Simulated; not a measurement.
**Ti3Pd5: one candidate structure**

Where does Ti3Pd5 go from the start given, structure reported for this formula (P4/mmm, No. 123)?

The COD entry's cell or inner coordinates are ideal or old and differ from later refinements, so a difference from it is no clean test against experiment.

Computed with an electronic-structure code (DFT PBE, scalar-relativistic, plane waves, PAW, unless a step's input says otherwise).

### Step 1. The starting structure

The structure is tetragonal, space group P4/mmm (No. 123). The conventional cell has a = 3.263 Å, b = 3.263 Å, c = 11.436 Å, α = 90.00°, β = 90.00°, γ = 90.00°. Ti (site symmetry 4mm) is surrounded by 9 Pd at 2.71 to 2.86 Å and 1 Ti at 2.86 Å. Ti (site symmetry 4/mmm) has 10 Pd at 2.71 to 2.86 Å as nearest neighbours. Pd (site symmetry 4mm) is surrounded by 5 Ti at 2.71 to 2.86 Å and 5 Pd at 2.71 to 2.86 Å. Pd (site symmetry 4/mmm) is surrounded by 8 Ti at 2.71 Å and 2 Pd at 2.86 Å.

Coordinates:

```cif
data_structure
_symmetry_space_group_name_H-M 'P 1'
_symmetry_Int_Tables_number 1
_cell_length_a 3.2630
_cell_length_b 3.2630
_cell_length_c 11.4360
_cell_angle_alpha 90.000
_cell_angle_beta 90.000
_cell_angle_gamma 90.000
_cell_volume 121.76
loop_
_atom_site_label
_atom_site_type_symbol
_atom_site_fract_x
_atom_site_fract_y
_atom_site_fract_z
_atom_site_occupancy
Ti1 Ti 0.50000 0.50000 0.12500 1
Ti2 Ti 0.50000 0.50000 0.87500 1
Ti3 Ti 0.00000 0.00000 0.50000 1
Pd1 Pd 0.00000 0.00000 0.25000 1
Pd2 Pd 0.00000 0.00000 0.75000 1
Pd3 Pd 0.00000 0.00000 0.00000 1
Pd4 Pd 0.50000 0.50000 0.37500 1
Pd5 Pd 0.50000 0.50000 0.62500 1
```

### Step 2. A first look at the start

Contents of input.yaml:

```yaml
crystal:
  lattice:
    - [3.263, 0.0, 0.0]
    - [0.0, 3.263, 0.0]
    - [0.0, 0.0, 11.436]
  atoms:
    - { symbol: Ti, position: [0.5, 0.5, 0.125] }
    - { symbol: Ti, position: [0.5, 0.5, 0.875] }
    - { symbol: Ti, position: [0.0, 0.0, 0.5] }
    - { symbol: Pd, position: [0.0, 0.0, 0.25] }
    - { symbol: Pd, position: [0.0, 0.0, 0.75] }
    - { symbol: Pd, position: [0.0, 0.0, 0.0] }
    - { symbol: Pd, position: [0.5, 0.5, 0.375] }
    - { symbol: Pd, position: [0.5, 0.5, 0.625] }
basis:
  ecutwfc: 420
kpoints:
  mp_grid: { grid: [6, 6, 2] }
hamiltonian:
  xc: pbe
scf:
  occupations: { method: gaussian, width: 0.1 }
  lower_state_search: "off"
output:
  forces: true
  stress: true
  eigenvalues: true
```

Started as:

```console
> dft run input.yaml --threads 1 --pin off --max-ram 2560MiB --backend cpu --events-out ev --progress --plain --runs-dir out
```

Standard output, shortened:

```text
[...]
SCF converged after 7 iterations
Free energy (F): -42367.704179 eV
[...]
E sigma→0 (E₀):  -42367.684902 eV
Entropy (-TS):   -0.038554 eV (-4.819 meV/atom)
Fermi energy:    18.241563 eV
[...]
--- Forces (eV/Å), atoms counted from 1 ---
  atom   1  Ti    -0.00000000     0.00000000     1.82807165
  atom   2  Ti     0.00000000     0.00000000    -1.82807165
  atom   3  Ti     0.00000000     0.00000000     0.00000000
  atom   4  Pd     0.00000000     0.00000000    -1.39611347
  atom   5  Pd    -0.00000000     0.00000000     1.39611347
  atom   6  Pd     0.00000000     0.00000000     0.00000000
  atom   7  Pd     0.00000000     0.00000000     0.89190196
  atom   8  Pd    -0.00000000     0.00000000    -0.89190196
[...]
--- Stress (GPa, compression-positive) ---
        6.259365      -0.000000       0.000000
       -0.000000       6.259365      -0.000000
        0.000000      -0.000000       2.692107
  P = ⅓ Tr σ = 5.0703 GPa (50.703 kbar)
--- Band table (eV; the first three rows and the last of 20) ---
[...]
```

Run time: 8.9 s. Hardware: 1 thread of Intel Xeon Platinum 8375C at 2.90GHz (Ice Lake), shared host; peak memory 0.51 GiB.

From the probe: pressure 5.1 GPa, largest force 1.83 eV/Å, gap on this mesh none (metal). Stress or forces are large, so a loose relaxation on a coarse mesh comes first.

[end of part 1 of 4]
